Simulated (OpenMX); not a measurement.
IrRu:

```
Ir Ru
1.0
     2.72491    0.00000    0.00000
    -1.36246    2.35984    0.00000
     0.00000    0.00000    4.33070
Ir Ru
1 1
Direct
  0.00000 0.00000 0.50000
  0.66667 0.33333 0.00000
```

The cell comes from a database or a generator and needn't be the stable form of this composition.

```yaml
Program: OpenMX 3.8.5
Task: single point
Functional: PBE
Potentials_or_basis: OpenMX 2013 PBE set, Ir7.0-s3p2d2f1, Ru7.0-s3p2d2, grid cutoff 400 Ry
k_mesh: 11 × 11 × 7
Occupations: fermi-dirac, width 0.05 eV
Spin: no spin polarisation
```

On this cell: pressure 10.5 GPa; largest force 0.021 eV/Å; band gap on the k mesh none (metal or under the smearing width).

The same run follows on a disturbed copy (atoms moved at random, drawn with an rms of 0.05 Å):

```xyz
2
Lattice="2.7249 0.0000 0.0000 -1.3625 2.3598 0.0000 0.0000 0.0000 4.3307" Properties=species:S:1:pos:R:3 pbc="T T T"
Ir    0.0071   -0.0023    2.1344
Ru    1.3331    0.7414   -0.0248
```

Problem. What does the disturbed cell give?

Solution. The energy (extrapolated to zero smearing) moves by +5.4 meV/atom; pressure 10.7 GPa; largest force 0.413 eV/Å; band gap on the k mesh none (metal or under the smearing width).

Forces on the atoms (eV/Å):
```
Ir  -0.256 -0.301  0.102
Ru   0.260  0.308 -0.091
```

Caveats: the basis of atomic orbitals isn't converged, which shifts pressures, moduli and gaps.

Timing: of two timed runs behind this (PBE single point; inputs of 2 atoms), the shorter took 3.1 min of wall time and the longer 3.6 min, on one thread of Arm Neoverse V1. Launch command: `openmx IrRu.dat -nt 1 > IrRu.std`. The hosts were shared, so the times are rough.
